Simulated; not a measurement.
# TiCrP2 (P1) in the unnamed code: convergence with wavefunction cutoff

Aim: find how far wavefunction cutoff must go before the results for TiCrP2 settle, at r2SCAN. This setting moves, with any that are tied to it; all else stays.

Everything below comes from runs of the unnamed code. Logs are shortened: lines on timing, memory, paths and dates and some standing lists are left out, and cuts for length are marked.

**1. The cell of the first run**

The typed cell holds 4 atoms: a = 3.453 Å, b = 3.453 Å, c = 5.748 Å, α = 90.00°, β = 90.00°, γ = 120.00°.

The cell comes from a database or a generator and needn't be the stable form of this composition.

The cell isn't the ideal one: atoms moved at random, drawn with an rms of 0.05 Å.

**2. With wavefunction cutoff 400 eV**

The input, input.yaml:

```yaml
crystal:
  lattice:
    - [3.4532345463, 0.0, 0.0]
    - [-1.7266172731, 2.9905888423, 0.0]
    - [0.0, 0.0, 5.74769]
  atoms:
    - { symbol: Cr, position: [-0.00287, -0.008271, 0.503225], spin: 3.0 }
    - { symbol: Ti, position: [0.001232, 0.00123, 0.001038], spin: 1.0 }
    - { symbol: P, position: [0.651888, 0.323303, 0.745233] }
    - { symbol: P, position: [0.336231, 0.672384, 0.264059] }
hamiltonian:
  xc: r2scan
  pseudopotentials: { kind: paw, source: jth }
magnetization:
  spin_polarized: true
kpoints:
  mp_grid: { grid: [7, 7, 4] }
scf:
  occupations: { method: fermi_dirac, width: 0.1 }
output:
  forces: true
  stress: true
  eigenvalues: true
basis:
  ecutwfc: "400 eV"
```

Potentials or basis: JTH PAW.

Run with:

```sh
dft run input.yaml --threads 2 --pin off --max-ram 5632MiB --backend cpu --events-out ev --progress --plain --runs-dir out
```

Wall time 65 s (2 threads of Arm Neoverse V1, shared host); peak memory 0.59 GiB.

What came out:

| Property | Result |
| --- | --- |
| Free energy | -7407.7503 eV |
| Pressure | 5.6 GPa |
| Largest force | 0.528 eV/Å |
| Band gap on the k mesh | none (metal or under the smearing width) |
| Net moment | 2.72 μB per cell |
| Absolute moment | 3.23 μB per cell |
| Site moments | Cr +2.52; Ti +0.07; P -0.08 μB |

**3. With wavefunction cutoff 500 eV**

Changes to input.yaml since step 2:

```diff
@@ -24,2 +24,2 @@
 basis:
-  ecutwfc: "400 eV"
+  ecutwfc: "500 eV"
```

Potentials or basis: JTH PAW.

Run with:

```sh
dft run input.yaml --threads 2 --pin off --max-ram 5632MiB --backend cpu --events-out ev --progress --plain --runs-dir out
```

It took 1.7 min on 2 threads of Arm Neoverse V1, shared host; peak memory 0.68 GiB.

What came out:

* Free energy: -7407.9746 eV
* Pressure: 4.5 GPa
* Largest force: 0.584 eV/Å
* Band gap on the k mesh: none (metal or under the smearing width)
* Net moment: 2.75 μB per cell
* Absolute moment: 3.25 μB per cell
* Site moments: Cr +2.54; Ti +0.08; P -0.08 μB

**4. With wavefunction cutoff 600 eV**

Changes to input.yaml since step 3:

```diff
@@ -24,2 +24,2 @@
 basis:
-  ecutwfc: "500 eV"
+  ecutwfc: "600 eV"
```

Run with:

```sh
dft run input.yaml --threads 2 --pin off --max-ram 5632MiB --backend cpu --events-out ev --progress --plain --runs-dir out
```

Run time: 2 min. Hardware: 2 threads of Arm Neoverse V1, shared host; peak memory 0.8 GiB.

What came out:

- Free energy: -7408.0593 eV
- Pressure: 4.1 GPa
- Largest force: 0.608 eV/Å
- Band gap on the k mesh: none (metal or under the smearing width)
- Net moment: 2.75 μB per cell
- Absolute moment: 3.25 μB per cell
- Site moments: Cr +2.54; Ti +0.08; P -0.07, -0.08 μB

**5. With wavefunction cutoff 700 eV**

Changes to input.yaml since step 4:

```diff
@@ -24,2 +24,2 @@
 basis:
-  ecutwfc: "600 eV"
+  ecutwfc: "700 eV"
```

Run with:

```sh
dft run input.yaml --threads 2 --pin off --max-ram 5632MiB --backend cpu --events-out ev --progress --plain --runs-dir out
```

Run time: 2.9 min. Hardware: 2 threads of Arm Neoverse V1, shared host; peak memory 0.89 GiB.

Results:

```yaml
Free_energy: -7408.0716 eV
Pressure: 4.1 GPa
Largest_force: 0.609 eV/Å
Band_gap_on_the_k_mesh: none (metal or under the smearing width)
Net_moment: 2.75 μB per cell
Absolute_moment: 3.25 μB per cell
Site_moments: Cr +2.54; Ti +0.08; P -0.07, -0.08 μB
```

**6. With wavefunction cutoff 850 eV**

Changes to input.yaml since step 5:

```diff
@@ -24,2 +24,2 @@
 basis:
-  ecutwfc: "700 eV"
+  ecutwfc: "850 eV"
```

Potentials or basis: JTH PAW.

Run with:

```sh
dft run input.yaml --threads 2 --pin off --max-ram 5632MiB --backend cpu --events-out ev --progress --plain --runs-dir out
```

It took 3 min on 2 threads of Arm Neoverse V1, shared host; peak memory 1 GiB.

Results (log left out):

| Quantity | Value |
| --- | --- |
| Free energy | -7408.0850 eV |
| Pressure | 4.1 GPa |
| Largest force | 0.612 eV/Å |
| Band gap on the k mesh | none (metal or under the smearing width) |
| Net moment | 2.75 μB per cell |
| Absolute moment | 3.25 μB per cell |
| Site moments | Cr +2.54; Ti +0.08; P -0.07, -0.08 μB |

**7. With wavefunction cutoff 1000 eV**

Changes to input.yaml since step 6:

```diff
@@ -24,2 +24,2 @@
 basis:
-  ecutwfc: "850 eV"
+  ecutwfc: "1000 eV"
```

Run with:

```sh
dft run input.yaml --threads 2 --pin off --max-ram 5632MiB --backend cpu --events-out ev --progress --plain --runs-dir out
```

It took 3.5 min on 2 threads of Arm Neoverse V1, shared host; peak memory 1.2 GiB.

Results (log left out):

- Free energy: -7408.0890 eV
- Pressure: 4.1 GPa
- Largest force: 0.612 eV/Å
- Band gap on the k mesh: none (metal or under the smearing width)
- Net moment: 2.75 μB per cell
- Absolute moment: 3.25 μB per cell
- Site moments: Cr +2.54; Ti +0.08; P -0.07, -0.08 μB

**8. With wavefunction cutoff 1200 eV**

Changes to input.yaml since step 7:

```diff
@@ -24,2 +24,2 @@
 basis:
-  ecutwfc: "1000 eV"
+  ecutwfc: "1200 eV"
```

Run with:

```sh
dft run input.yaml --threads 2 --pin off --max-ram 5632MiB --backend cpu --events-out ev --progress --plain --runs-dir out
```

Run time: 4.8 min. Hardware: 2 threads of Arm Neoverse V1, shared host; peak memory 1.5 GiB.

Results (log left out):

```
Free energy            : -7408.0923 eV
Pressure               : 4.0 GPa
Largest force          : 0.613 eV/Å
Band gap on the k mesh : none (metal or under the smearing width)
Net moment             : 2.75 μB per cell
Absolute moment        : 3.25 μB per cell
Site moments           : Cr +2.54; Ti +0.08; P -0.07, -0.08 μB
```

**9. With wavefunction cutoff 1400 eV**

Changes to input.yaml since step 8:

```diff
@@ -24,2 +24,2 @@
 basis:
-  ecutwfc: "1200 eV"
+  ecutwfc: "1400 eV"
```

Potentials or basis: JTH PAW.

Run with:

```sh
dft run input.yaml --threads 2 --pin off --max-ram 5632MiB --backend cpu --events-out ev --progress --plain --runs-dir out
```

The log of the run:

```text
Warning: the checks of this Cr dataset prove no rule for summing its radial tables, as where they were carried onto another mesh than they were made on, and Gregory's rule is taken, under which a leading mesh point left out moves its sums only by what lay on the interval it spanned. That does not make them correct, and they differ from Quantum ESPRESSO's on this file; a re-export a fraction of a mesh step off can move them. hamiltonian.pseudopotentials.radial_quadrature: simpson_from_first_knot sums it by `pw.x`'s rule; on a PAW file no value gives `pw.x`'s numbers. What more to know: hamiltonian.pseudopotentials.radial_quadrature, in the input reference
Warning: the checks of this Ti dataset prove no rule for summing its radial tables, as where they were carried onto another mesh than they were made on, and Gregory's rule is taken, under which a leading mesh point left out moves its sums only by what lay on the interval it spanned. That does not make them correct, and they differ from Quantum ESPRESSO's on this file; a re-export a fraction of a mesh step off can move them. hamiltonian.pseudopotentials.radial_quadrature: simpson_from_first_knot sums it by `pw.x`'s rule; on a PAW file no value gives `pw.x`'s numbers. What more to know: hamiltonian.pseudopotentials.radial_quadrature, in the input reference
Warning: the checks of this P dataset prove no rule for summing its radial tables, as where they were carried onto another mesh than they were made on, and Gregory's rule is taken, under which a leading mesh point left out moves its sums only by what lay on the interval it spanned. That does not make them correct, and they differ from Quantum ESPRESSO's on this file; a re-export a fraction of a mesh step off can move them. hamiltonian.pseudopotentials.radial_quadrature: simpson_from_first_knot sums it by `pw.x`'s rule; on a PAW file no value gives `pw.x`'s numbers. What more to know: hamiltonian.pseudopotentials.radial_quadrature, in the input reference
Warning: RAYON_NUM_THREADS=2 ignored (pool sized by the plan → 2); use --threads N
Engine: dft, aarch64-unknown-linux-gnu
Pseudopotentials: kind: paw
Pseudopotential: Cr, paw, valence charge 14, recommended cutoff 1230 eV (normal), Cr.paw
Pseudopotential: Ti, paw, valence charge 12, recommended cutoff 1230 eV (normal), Ti.paw
Pseudopotential: P, paw, valence charge 5, recommended cutoff 840 eV (normal), P.paw
Functional definition: r2SCAN
  parameter k0 = 0.174
  parameter k1 = 0.065
  parameter a1 = 4.9479
  exchange = r2scan_x(k0 = k0, k1 = k1, a1 = a1)
  correlation = r2scan_c
Crystal: 4 atoms, lattice volume = 59.358 Å³
Basis set: ecut = 1400 eV, 7103 PW (Γ), exchange–correlation on 180×180×288 points (64 copies of the dense FFT grid, shifted against one another)
Bands: 24, of which v1, the nominal top of the filled ones, is band 18 counted from 1 (17 counted from 0)
Symmetry: 1 space group operations
[... 65 lines left out ...]
  E_vpaw       = -248.316397  (= ΣTr[D̂ρ^β])
  E_aug_tail   = -0.000049  (compensation charges beyond the density's cutoff)
  E_vtau       = 27.360739  (kinetic-family band-sum trace: ∫τ·v_τ [+ j·A + Jᵃ·Aᵃ] dr)
  E_ewald      = -2992.292215
  E_core_change = -0.711814  (= ΣΔE_core)
  E_smearing   = -0.085361  (= −TS)
  E_closure    = 0.000000  (closes the sum)
  Σ components = -7408.094410   (vs F -7408.094410, Δ=0.00e0)
--- Forces (eV/Å), atoms counted from 1 ---
  atom   1  Cr    -0.17594252     0.14783185    -0.05997363
  atom   2  Ti    -0.19472151    -0.11670937     0.27063809
  atom   3  P      0.37993989     0.24618376    -0.41294755
  atom   4  P     -0.00927475    -0.27730337     0.20224465
  max |Σ_I F_I| component: 3.84e-5 eV/Å
--- Stress (GPa, compression-positive) ---
        4.613786       0.640680      -0.144877
        0.640683       2.825071      -0.093882
       -0.144880      -0.093878       4.677054
  P = ⅓ Tr σ = 4.0386 GPa (40.386 kbar)
--- Band table (eV; the first three rows and the last of 198) ---
  k-point 0 ↑: bands = ["-62.8063", "-46.4632", "-32.9861", "-32.9790", "-32.9390", "-21.6966", "-21.6935", "-21.5999", "-0.5488", "2.2731", "6.1220", "9.3100", "9.3755", "10.3147", "10.8134", "10.8445", "12.3357", "12.3550", "13.8013", "13.8835", "14.0171", "14.1799", "14.2106", "15.4405"]
  k-point 1 ↑: bands = ["-62.8063", "-46.4632", "-32.9861", "-32.9790", "-32.9385", "-21.6966", "-21.6936", "-21.6018", "-0.2840", "1.6006", "7.0900", "9.4934", "9.5480", "10.1453", "10.8524", "10.8916", "11.6264", "11.6679", "13.0388", "13.7376", "13.7879", "15.0770", "15.1888", "15.2117"]
  k-point 2 ↑: bands = ["-62.8063", "-46.4633", "-32.9861", "-32.9790", "-32.9381", "-21.6967", "-21.6936", "-21.6038", "0.3067", "0.7036", "8.5882", "9.2681", "9.7782", "9.8102", "10.8452", "10.9089", "11.0650", "11.1163", "12.4891", "13.6177", "13.6463", "14.7257", "16.2702", "16.3333"]
  k-point 98 ↓: bands = ["-59.2661", "-46.3491", "-29.5794", "-29.3961", "-29.3639", "-21.6505", "-21.5908", "-21.5386", "1.4766", "2.2888", "7.6455", "8.0194", "9.4746", "9.9026", "10.2295", "10.4282", "12.9473", "14.0554", "14.3398", "14.9362", "15.4451", "15.9753", "16.2462", "16.9643"]
```

Run time: 5.8 min. Hardware: 2 threads of Arm Neoverse V1, shared host; peak memory 1.8 GiB.

Results:

```
Free energy            : -7408.0944 eV
Pressure               : 4.0 GPa
Largest force          : 0.613 eV/Å
Band gap on the k mesh : none (metal or under the smearing width)
Net moment             : 2.75 μB per cell
Absolute moment        : 3.25 μB per cell
Site moments           : Cr +2.54; Ti +0.08; P -0.07, -0.08 μB
```

**10. With wavefunction cutoff 1700 eV**

Changes to input.yaml since step 9:

```diff
@@ -24,2 +24,2 @@
 basis:
-  ecutwfc: "1400 eV"
+  ecutwfc: "1700 eV"
```

Run with:

```sh
dft run input.yaml --threads 2 --pin off --max-ram 5632MiB --backend cpu --events-out ev --progress --plain --runs-dir out
```

It took 5.3 min on 2 threads of Arm Neoverse V1, shared host.

The calculation hadn't finished when its time ran out.

**11. Result**

```
wavefunction cutoff  energy less the tightest run, at zero smearing (meV/atom)  pressure (GPa)  largest force (eV/Å)  absolute moment (μB)  SCF cycles  CPU time (s)  peak memory (GiB)
             400 eV                                                      85.77            5.64                 0.528                  3.23          20           120               0.59
             500 eV                                                      29.93            4.55                 0.584                  3.25          21           200               0.68
             600 eV                                                       8.77            4.13                 0.608                  3.25          21           230                0.8
             700 eV                                                       5.71            4.11                 0.609                  3.25          21           330               0.89
             850 eV                                                       2.36            4.06                 0.612                  3.25          21           340                  1
            1000 eV                                                       1.36            4.05                 0.612                  3.25          21           400                1.2
            1200 eV                                                       0.53            4.04                 0.613                  3.25          21           560                1.5
            1400 eV                                                       0.00            4.04                 0.613                  3.25          21           680                1.8
            1700 eV                                      timed out after 320 s               -                     -                     -           -             -                  -
```

Against the tightest run, the energy stays within 1 meV/atom from 1200 eV on; the pressure stays within 0.1 GPa from 600 eV on; the largest force stays within 0.005 eV/Å from 600 eV on; the absolute moment stays within 0.02 μB from 500 eV on. The tightest run that finished is the yardstick and may itself not be fully converged.

Caveats: the magnetic or orbital state may not be the lowest; a cell with one magnetic atom can't hold antiferromagnetic order, which such compounds often take.
